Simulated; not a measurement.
# An interface of Ti on Ge, part 4 of 4

This session takes Ge and sets out to strain Ti to the base's plane, then build the interface, and read its line-up and energy.

DFT LDA, scalar-relativistic, plane waves, PAW. Earlier steps stand in the parts before.

### Step 10. Relaxing the stack

The input, input.yaml:

```yaml
crystal:
  lattice:
    - [5.6214484582, 0.0, 0.0]
    - [-2.8107242291, 8.4321726873, 0.0]
    - [0.0, 0.0, 16.5909448678]
  atoms:
    - { symbol: Ge, position: [0.5, 0.5, 0.0301369213] }
    - { symbol: Ge, position: [0.1666666667, 0.8333333333, 0.0301369213] }
    - { symbol: Ge, position: [-0.1666666667, 0.1666666667, 0.0301369213] }
    - { symbol: Ge, position: [-0.1666666667, 0.6666666667, 0.1148434962] }
    - { symbol: Ge, position: [-0.5, 0.0, 0.1148434962] }
    - { symbol: Ge, position: [0.1666666667, 0.3333333333, 0.1148434962] }
    - { symbol: Ge, position: [0.0, 0.5, 0.1995500712] }
    - { symbol: Ge, position: [-0.3333333333, 0.8333333333, 0.1995500712] }
    - { symbol: Ge, position: [-0.6666666667, 0.1666666667, 0.1995500712] }
    - { symbol: Ge, position: [-0.6666666667, 0.6666666667, 0.2842566461] }
    - { symbol: Ge, position: [-1.0, 0.0, 0.2842566461] }
    - { symbol: Ge, position: [-0.3333333333, 0.3333333333, 0.2842566461] }
    - { symbol: Ge, position: [-0.5, 0.5, 0.368963221] }
    - { symbol: Ge, position: [-0.8333333333, 0.8333333333, 0.368963221] }
    - { symbol: Ge, position: [-1.1666666667, 0.1666666667, 0.368963221] }
    - { symbol: Ge, position: [-1.1666666667, 0.6666666667, 0.4536697959] }
    - { symbol: Ge, position: [-1.5, 0.0, 0.4536697959] }
    - { symbol: Ge, position: [-0.8333333333, 0.3333333333, 0.4536697959] }
    - { symbol: Ti, position: [-0.3333333333, 0.8333333333, 0.6019434488] }
    - { symbol: Ti, position: [-0.3333333333, 0.5, 0.6019434488] }
    - { symbol: Ti, position: [-0.3333333333, 1.1666666667, 0.6019434488] }
    - { symbol: Ti, position: [-0.8787397365, 0.7444676346, 0.6272414279] }
    - { symbol: Ti, position: [-0.8787397365, 0.4111343012, 0.6272414279] }
    - { symbol: Ti, position: [-0.8787397365, 1.0778009679, 0.6272414279] }
    - { symbol: Ti, position: [-0.568509507, 0.9585226631, 0.7283502615] }
    - { symbol: Ti, position: [-0.568509507, 0.6251893297, 0.7283502615] }
    - { symbol: Ti, position: [-0.568509507, 1.2918559964, 0.7283502615] }
    - { symbol: Ti, position: [-1.1139159102, 0.8696569643, 0.7536482405] }
    - { symbol: Ti, position: [-1.1139159102, 0.536323631, 0.7536482405] }
    - { symbol: Ti, position: [-1.1139159102, 1.2029902976, 0.7536482405] }
    - { symbol: Ti, position: [-0.8036856807, 1.0837119928, 0.8547570741] }
    - { symbol: Ti, position: [-0.8036856807, 0.7503786595, 0.8547570741] }
    - { symbol: Ti, position: [-0.8036856807, 1.4170453261, 0.8547570741] }
    - { symbol: Ti, position: [-1.3490920838, 0.994846294, 0.8800550532] }
    - { symbol: Ti, position: [-1.3490920838, 0.6615129607, 0.8800550532] }
    - { symbol: Ti, position: [-1.3490920838, 1.3281796274, 0.8800550532] }
basis:
  ecutwfc: 420
kpoints:
  mp_grid: { grid: [7, 4, 2] }
hamiltonian:
  xc: lda
scf:
  occupations: { method: gaussian, width: 0.1 }
output:
  forces: true
  stress: true
  eigenvalues: true
  populations: true
  write_density: true
  write_potential: true
  elf: true
  volumetric_format: npy
relax:
  adjacent_minimum: "off"
  f_tol: 0.02
  max_steps: 70
  cell: { fix: [a, b, gamma, alpha, beta], stress_tol: 0.15 }
```

Launch:

```
> dft run input.yaml --threads 8 --pin off --max-ram 20480MiB --backend cpu --events-out ev --progress --plain --runs-dir out
```

Output:

```text
Warning: RAYON_NUM_THREADS=8 ignored (pool sized by the plan → 8); use --threads N
Engine: dft, x86_64-unknown-linux-gnu
Pseudopotentials: kind: paw
Pseudopotential: Ge, paw, valence charge 14, recommended cutoff 420 eV (normal), Ge.paw
Pseudopotential: Ti, paw, valence charge 12, recommended cutoff 420 eV (normal), Ti.paw
Functional definition: SPW92
  exchange = slater_x
  correlation = pw_c
Crystal: 36 atoms, lattice volume = 786.428 Å³
Basis set: ecut = 420 eV, 15387 PW (Γ)
Bands: 281, of which v1, the nominal top of the filled ones, is band 234 counted from 1 (233 counted from 0)
Symmetry: 1 space group operations
Space group: P1 (ITA 1), of the structure as read, at distance tolerance 9.2e-5 Å
k-points: 30 of 56 (time reversal used)
Non-local potential: Ge, projectors of the file, l = 0: 2, l = 1: 2, l = 2: 3, l = 3: 1
Non-local potential: Ti, projectors of the file, l = 0: 3, l = 1: 2, l = 2: 3, l = 3: 1
PAW form: soft (Blöchl's): semilocal exchange-correlation on the pseudo side does not see the compensation charge
PAW frozen core: Ge, regenerated for the run's functional, and the local potential with it (the file was generated under x = pbe(κ = 0.804, μ = 0.2195149727645171), c = pbe(β = 0.06672455060314922))
PAW frozen core: Ti, regenerated for the run's functional, and the local potential with it (the file was generated under x = pbe(κ = 0.804, μ = 0.2195149727645171), c = pbe(β = 0.06672455060314922))
PAW one-centre angular grid: Ge, 590 points (default); XC on 64 Gauss nodes
PAW one-centre angular grid: Ti, 590 points (default); XC on 64 Gauss nodes
Initial density: superposition of atomic densities (neutral atoms: chi_scale 0, normalization atom), corrected by the library's trained network
Initial wavefunctions: pseudopotential atomic-orbital guess
Functional: x = slater, c = lda
SCF iter   1: F=—  HF=-119978.988755 eV  |F-HF|=—  |Δ(HF+E_count)|=         —  Δρ=9.73e-3  dr2=1.81e0  ethr=1.77e-3  ⟨swp⟩=7.4  Hψ=35057  notcnv=0
preconditioner: auto → LDOS  [metal: Δε(μ)=0.007 eV  Ē_g=4.538 eV  σ=0.100 eV  W_gap=0.04  n_scr=216 (ndim 8)  ℏωp=15.9 eV  f_vac=0.031  D(μ)=32.03/eV (n_scr^D=270)  β→1.0]
SCF iter   2: F=—  HF=-119978.887264 eV  |F-HF|=—  |Δ(HF+E_count)|=   1.01e-1  Δρ=4.63e-3  dr2=3.65e-1  ethr=3.87e-4  ⟨swp⟩=2.0  Hψ=10172  notcnv=0  defer=863
SCF iter   3: F=—  HF=-119978.853542 eV  |F-HF|=—  |Δ(HF+E_count)|=   3.37e-2  Δρ=1.46e-3  dr2=3.35e-2  ethr=7.80e-5  ⟨swp⟩=2.0  Hψ=12564  notcnv=0  defer=863
SCF iter   4: F=—  HF=-119978.848318 eV  |F-HF|=—  |Δ(HF+E_count)|=   5.22e-3  Δρ=2.92e-4  dr2=1.08e-3  ethr=7.16e-6  ⟨swp⟩=2.0  Hψ=12454  notcnv=0  defer=863
SCF iter   5: F=—  HF=-119978.848084 eV  |F-HF|=—  |Δ(HF+E_count)|=   2.35e-4  Δρ=8.18e-5  dr2=1.23e-4  ethr=2.31e-7  ⟨swp⟩=2.0  Hψ=12464  notcnv=0  defer=863
SCF iter   6: F=—  HF=-119978.848061 eV  |F-HF|=—  |Δ(HF+E_count)|=   2.29e-5  Δρ=2.73e-5  dr2=8.84e-6  ethr=2.62e-8  ⟨swp⟩=2.1  Hψ=12321  notcnv=0  defer=863
SCF iter   7: F=—  HF=-119978.847844 eV  |F-HF|=—  |Δ(HF+E_count)|=   2.17e-4  Δρ=6.97e-6  dr2=7.01e-7  ethr=1.89e-9  ⟨swp⟩=2.0  Hψ=12925  notcnv=0  defer=20
SCF iter   8: F=-119978.847844 eV  HF=-119978.847844 eV  |F-HF|=3.42e-8  |Δ(HF+E_count)|=   9.39e-9  Δρ=2.19e-6  dr2=5.65e-8  ethr=2.14e-11  ⟨swp⟩=14.1  Hψ=55086  notcnv=0
SCF 1 converged in 8 iterations: F = -119978.847844 eV  dr2 = 5.65e-8
relax step   1: F+E_penalty+E_count = -119978.84784398 eV  Δ(F+E_penalty+E_count) = +0.000e0 eV  max|allowed force component| = 1.700e0 eV/Å  Δτ_max = 0.0000 Å  P = -6.115 GPa  Ω = 786.428 Å³  fix = [a, b, alpha, beta, gamma]  reactions: a -5.651, b -6.339 GPa; alpha -0.054, beta -0.565, gamma +0.514 GPa/rad  (8 SCF iters, dr2 threshold 1.00e-7 eV, accepted)
Crystal: 36 atoms, lattice volume = 750.792 Å³
Basis set: ecut = 420 eV, 14657 PW (Γ)
Initial density: handed on by an earlier stage of this run
Initial wavefunctions: those handed on with the density
SCF iter   1: F=—  HF=-119982.792324 eV  |F-HF|=—  |Δ(HF+E_count)|=         —  Δρ=1.43e-2  dr2=1.85e1  ethr=3.10e-3  ⟨swp⟩=9.2  Hψ=31210  notcnv=0
preconditioner: auto → LDOS  [metal: Δε(μ)=0.004 eV  Ē_g=15.999 eV  σ=0.100 eV  W_gap=0.02  n_scr=208 (ndim 8)  ℏωp=24.4 eV  f_vac=0.021  D(μ)=33.33/eV (n_scr^D=282)  β→1.0]
SCF iter   2: F=—  HF=-119981.944289 eV  |F-HF|=—  |Δ(HF+E_count)|=   8.48e-1  Δρ=5.97e-3  dr2=4.22e-1  ethr=3.10e-3  ⟨swp⟩=2.0  Hψ=10082  notcnv=0  defer=657
SCF iter   3: F=—  HF=-119981.889670 eV  |F-HF|=—  |Δ(HF+E_count)|=   5.46e-2  Δρ=3.60e-3  dr2=2.29e-1  ethr=9.02e-5  ⟨swp⟩=2.0  Hψ=14984  notcnv=0  defer=848
SCF iter   4: F=—  HF=-119981.846665 eV  |F-HF|=—  |Δ(HF+E_count)|=   4.30e-2  Δρ=6.01e-4  dr2=4.54e-3  ethr=4.89e-5  ⟨swp⟩=2.0  Hψ=13454  notcnv=0  defer=848
SCF iter   5: F=—  HF=-119981.845608 eV  |F-HF|=—  |Δ(HF+E_count)|=   1.06e-3  Δρ=1.83e-4  dr2=3.49e-4  ethr=9.70e-7  ⟨swp⟩=2.0  Hψ=13740  notcnv=0  defer=848
SCF iter   6: F=—  HF=-119981.845361 eV  |F-HF|=—  |Δ(HF+E_count)|=   2.47e-4  Δρ=5.65e-5  dr2=2.98e-5  ethr=7.46e-8  ⟨swp⟩=2.0  Hψ=11790  notcnv=0  defer=841
SCF iter   7: F=-119981.845360 eV  HF=-119981.845363 eV  |F-HF|=2.30e-6  |Δ(HF+E_count)|=   2.21e-6  Δρ=1.71e-5  dr2=2.86e-6  ethr=7.69e-10  ⟨swp⟩=17.7  Hψ=76417  notcnv=0
SCF 2 converged in 7 iterations: F = -119981.845360 eV  dr2 = 2.86e-6
relax step   2: F+E_penalty+E_count = -119981.84536046 eV  Δ(F+E_penalty+E_count) = -2.998e0 eV  max|allowed force component| = 9.203e-1 eV/Å  Δτ_max = 0.1982 Å  P = -4.457 GPa  Ω = 750.792 Å³  energy of the carried Pulay correction = +6.136e-3 eV  fix = [a, b, alpha, beta, gamma]  reactions: a -5.342, b -5.100 GPa; alpha -0.363, beta -0.387, gamma +0.397 GPa/rad  (7 SCF iters, dr2 threshold 3.60e-6 eV, accepted)
Crystal: 36 atoms, lattice volume = 731.519 Å³
Basis set: ecut = 420 eV, 14319 PW (Γ)
iter 1 solved again at ethr=9.75e-4 eV; its pass at ethr=3.10e-3 eV (dr2=4.56e0 eV) is discarded
SCF iter   1: F=—  HF=-119983.578939 eV  |F-HF|=—  |Δ(HF+E_count)|=         —  Δρ=1.24e-2  dr2=4.58e0  ethr=9.75e-4  ⟨swp⟩=1.0  Hψ=47773  notcnv=0
preconditioner: auto → LDOS  [metal: Δε(μ)=0.001 eV  Ē_g=16.266 eV  σ=0.100 eV  W_gap=0.00  n_scr=204 (ndim 8)  ℏωp=24.7 eV  f_vac=0.024  D(μ)=31.81/eV (n_scr^D=268)  β→1.0]
SCF iter   2: F=—  HF=-119983.264970 eV  |F-HF|=—  |Δ(HF+E_count)|=   3.14e-1  Δρ=4.48e-3  dr2=3.30e-1  ethr=9.75e-4  ⟨swp⟩=3.8  Hψ=12128  notcnv=0  defer=2
SCF iter   3: F=—  HF=-119983.221939 eV  |F-HF|=—  |Δ(HF+E_count)|=   4.30e-2  Δρ=2.07e-3  dr2=6.93e-2  ethr=7.06e-5  ⟨swp⟩=2.0  Hψ=16575  notcnv=0  defer=810
SCF iter   4: F=—  HF=-119983.208219 eV  |F-HF|=—  |Δ(HF+E_count)|=   1.37e-2  Δρ=5.37e-4  dr2=5.58e-3  ethr=1.48e-5  ⟨swp⟩=2.0  Hψ=14056  notcnv=0  defer=810
SCF iter   5: F=—  HF=-119983.207643 eV  |F-HF|=—  |Δ(HF+E_count)|=   5.76e-4  Δρ=1.35e-4  dr2=3.65e-4  ethr=1.19e-6  ⟨swp⟩=2.0  Hψ=9100  notcnv=0  defer=810
SCF iter   6: F=—  HF=-119983.207400 eV  |F-HF|=—  |Δ(HF+E_count)|=   2.43e-4  Δρ=4.23e-5  dr2=2.04e-5  ethr=7.80e-8  ⟨swp⟩=2.0  Hψ=10698  notcnv=0  defer=859
SCF iter   7: F=-119983.207398 eV  HF=-119983.207399 eV  |F-HF|=9.46e-7  |Δ(HF+E_count)|=   5.75e-7  Δρ=1.22e-5  dr2=1.33e-6  ethr=7.69e-10  ⟨swp⟩=15.6  Hψ=77249  notcnv=0
SCF 3 converged in 7 iterations: F = -119983.207398 eV  dr2 = 1.33e-6
relax step   3: F+E_penalty+E_count = -119983.20739811 eV  Δ(F+E_penalty+E_count) = -1.362e0 eV  max|allowed force component| = 6.581e-1 eV/Å  Δτ_max = 0.2000 Å  P = -3.789 GPa  Ω = 731.519 Å³  energy of the carried Pulay correction = +9.574e-3 eV  fix = [a, b, alpha, beta, gamma]  reactions: a -5.380, b -4.474 GPa; alpha -0.924, beta -0.494, gamma +0.555 GPa/rad  (7 SCF iters, dr2 threshold 3.60e-6 eV, accepted)
[... 12 lines left out ...]
relax step   4: F+E_penalty+E_count = -119983.93578160 eV  Δ(F+E_penalty+E_count) = -7.284e-1 eV  max|allowed force component| = 3.017e-1 eV/Å  Δτ_max = 0.1953 Å  P = -2.701 GPa  Ω = 716.072 Å³  energy of the carried Pulay correction = +1.239e-2 eV  fix = [a, b, alpha, beta, gamma]  reactions: a -4.871, b -3.398 GPa; alpha -1.274, beta -0.680, gamma +0.790 GPa/rad  (7 SCF iters, dr2 threshold 3.60e-6 eV, accepted)
[... 11 lines left out ...]
relax step   5: F+E_penalty+E_count = -119984.26568829 eV  Δ(F+E_penalty+E_count) = -3.299e-1 eV  max|allowed force component| = 2.438e-1 eV/Å  Δτ_max = 0.2000 Å  P = -2.564 GPa  Ω = 709.938 Å³  energy of the carried Pulay correction = +1.353e-2 eV  fix = [a, b, alpha, beta, gamma]  reactions: a -4.928, b -3.081 GPa; alpha -1.140, beta -0.534, gamma +0.670 GPa/rad  (6 SCF iters, dr2 threshold 3.60e-6 eV, accepted)
[... 12 lines left out ...]
relax step   6: F+E_penalty+E_count = -119984.47009645 eV  Δ(F+E_penalty+E_count) = -2.044e-1 eV  max|allowed force component| = 2.518e-1 eV/Å  Δτ_max = 0.1926 Å  P = -2.562 GPa  Ω = 706.486 Å³  energy of the carried Pulay correction = +1.417e-2 eV  fix = [a, b, alpha, beta, gamma]  reactions: a -5.018, b -2.838 GPa; alpha -0.714, beta -0.226, gamma +0.378 GPa/rad  (7 SCF iters, dr2 threshold 3.60e-6 eV, accepted)
[... 12 lines left out ...]
relax step   7: F+E_penalty+E_count = -119984.63639136 eV  Δ(F+E_penalty+E_count) = -1.663e-1 eV  max|allowed force component| = 2.514e-1 eV/Å  Δτ_max = 0.2000 Å  P = -2.956 GPa  Ω = 707.032 Å³  energy of the carried Pulay correction = +1.407e-2 eV  fix = [a, b, alpha, beta, gamma]  reactions: a -5.581, b -3.132 GPa; alpha -0.166, beta +0.021, gamma +0.240 GPa/rad  (7 SCF iters, dr2 threshold 3.60e-6 eV, accepted)
Crystal: 36 atoms, lattice volume = 705.032 Å³
Basis set: ecut = 420 eV, 13733 PW (Γ)
iter 1 solved again at ethr=5.86e-4 eV; its pass at ethr=3.10e-3 eV (dr2=2.74e0 eV) is discarded
SCF iter   1: F=—  HF=-119984.936771 eV  |F-HF|=—  |Δ(HF+E_count)|=         —  Δρ=1.09e-2  dr2=2.80e0  ethr=5.86e-4  ⟨swp⟩=1.0  Hψ=35922  notcnv=0
preconditioner: auto → LDOS  [metal: Δε(μ)=0.005 eV  Ē_g=16.582 eV  σ=0.100 eV  W_gap=0.03  n_scr=200 (ndim 8)  ℏωp=25.2 eV  f_vac=0.030  D(μ)=30.45/eV (n_scr^D=260)  β→1.0]
SCF iter   2: F=—  HF=-119984.783686 eV  |F-HF|=—  |Δ(HF+E_count)|=   1.53e-1  Δρ=5.41e-3  dr2=5.08e-1  ethr=5.86e-4  ⟨swp⟩=3.0  Hψ=11517  notcnv=0
SCF iter   3: F=—  HF=-119984.709660 eV  |F-HF|=—  |Δ(HF+E_count)|=   7.40e-2  Δρ=1.50e-3  dr2=3.87e-2  ethr=1.09e-4  ⟨swp⟩=2.1  Hψ=15008  notcnv=0  defer=85
SCF iter   4: F=—  HF=-119984.702851 eV  |F-HF|=—  |Δ(HF+E_count)|=   6.81e-3  Δρ=4.49e-4  dr2=3.19e-3  ethr=8.27e-6  ⟨swp⟩=2.0  Hψ=13837  notcnv=0  defer=85
SCF iter   5: F=—  HF=-119984.702492 eV  |F-HF|=—  |Δ(HF+E_count)|=   3.59e-4  Δρ=1.14e-4  dr2=1.37e-4  ethr=6.82e-7  ⟨swp⟩=2.0  Hψ=9098  notcnv=0  defer=85
SCF iter   6: F=—  HF=-119984.702485 eV  |F-HF|=—  |Δ(HF+E_count)|=   6.84e-6  Δρ=3.43e-5  dr2=1.30e-5  ethr=2.93e-8  ⟨swp⟩=2.0  Hψ=13335  notcnv=0  defer=85
SCF iter   7: F=-119984.702483 eV  HF=-119984.702485 eV  |F-HF|=1.10e-6  |Δ(HF+E_count)|=   5.39e-7  Δρ=1.07e-5  dr2=1.34e-6  ethr=7.69e-10  ⟨swp⟩=13.9  Hψ=71648  notcnv=0
SCF 8 converged in 7 iterations: F = -119984.702483 eV  dr2 = 1.34e-6
relax step   8: F+E_penalty+E_count = -119984.70248346 eV  Δ(F+E_penalty+E_count) = -6.609e-2 eV  max|allowed force component| = 2.889e-1 eV/Å  Δτ_max = 0.1940 Å  P = -2.873 GPa  Ω = 705.032 Å³  energy of the carried Pulay correction = +1.445e-2 eV  fix = [a, b, alpha, beta, gamma]  reactions: a -5.588, b -3.152 GPa; alpha +0.212, beta -0.028, gamma +0.292 GPa/rad  (7 SCF iters, dr2 threshold 3.60e-6 eV, accepted)
Crystal: 36 atoms, lattice volume = 707.385 Å³
Basis set: ecut = 420 eV, 13797 PW (Γ)
```

It took 29 min on 8 threads of Intel Xeon Platinum 8375C at 2.90GHz (Ice Lake), shared host.

It was stopped at the time limit.

### Step 11. Results

This closing draws on all 4 parts.

| quantity | value |
| --- | --- |
| strain of the film in the plane (xx, yy) | +4.8 %, +1.8 % |
| strain energy of the film | 24 meV/atom |
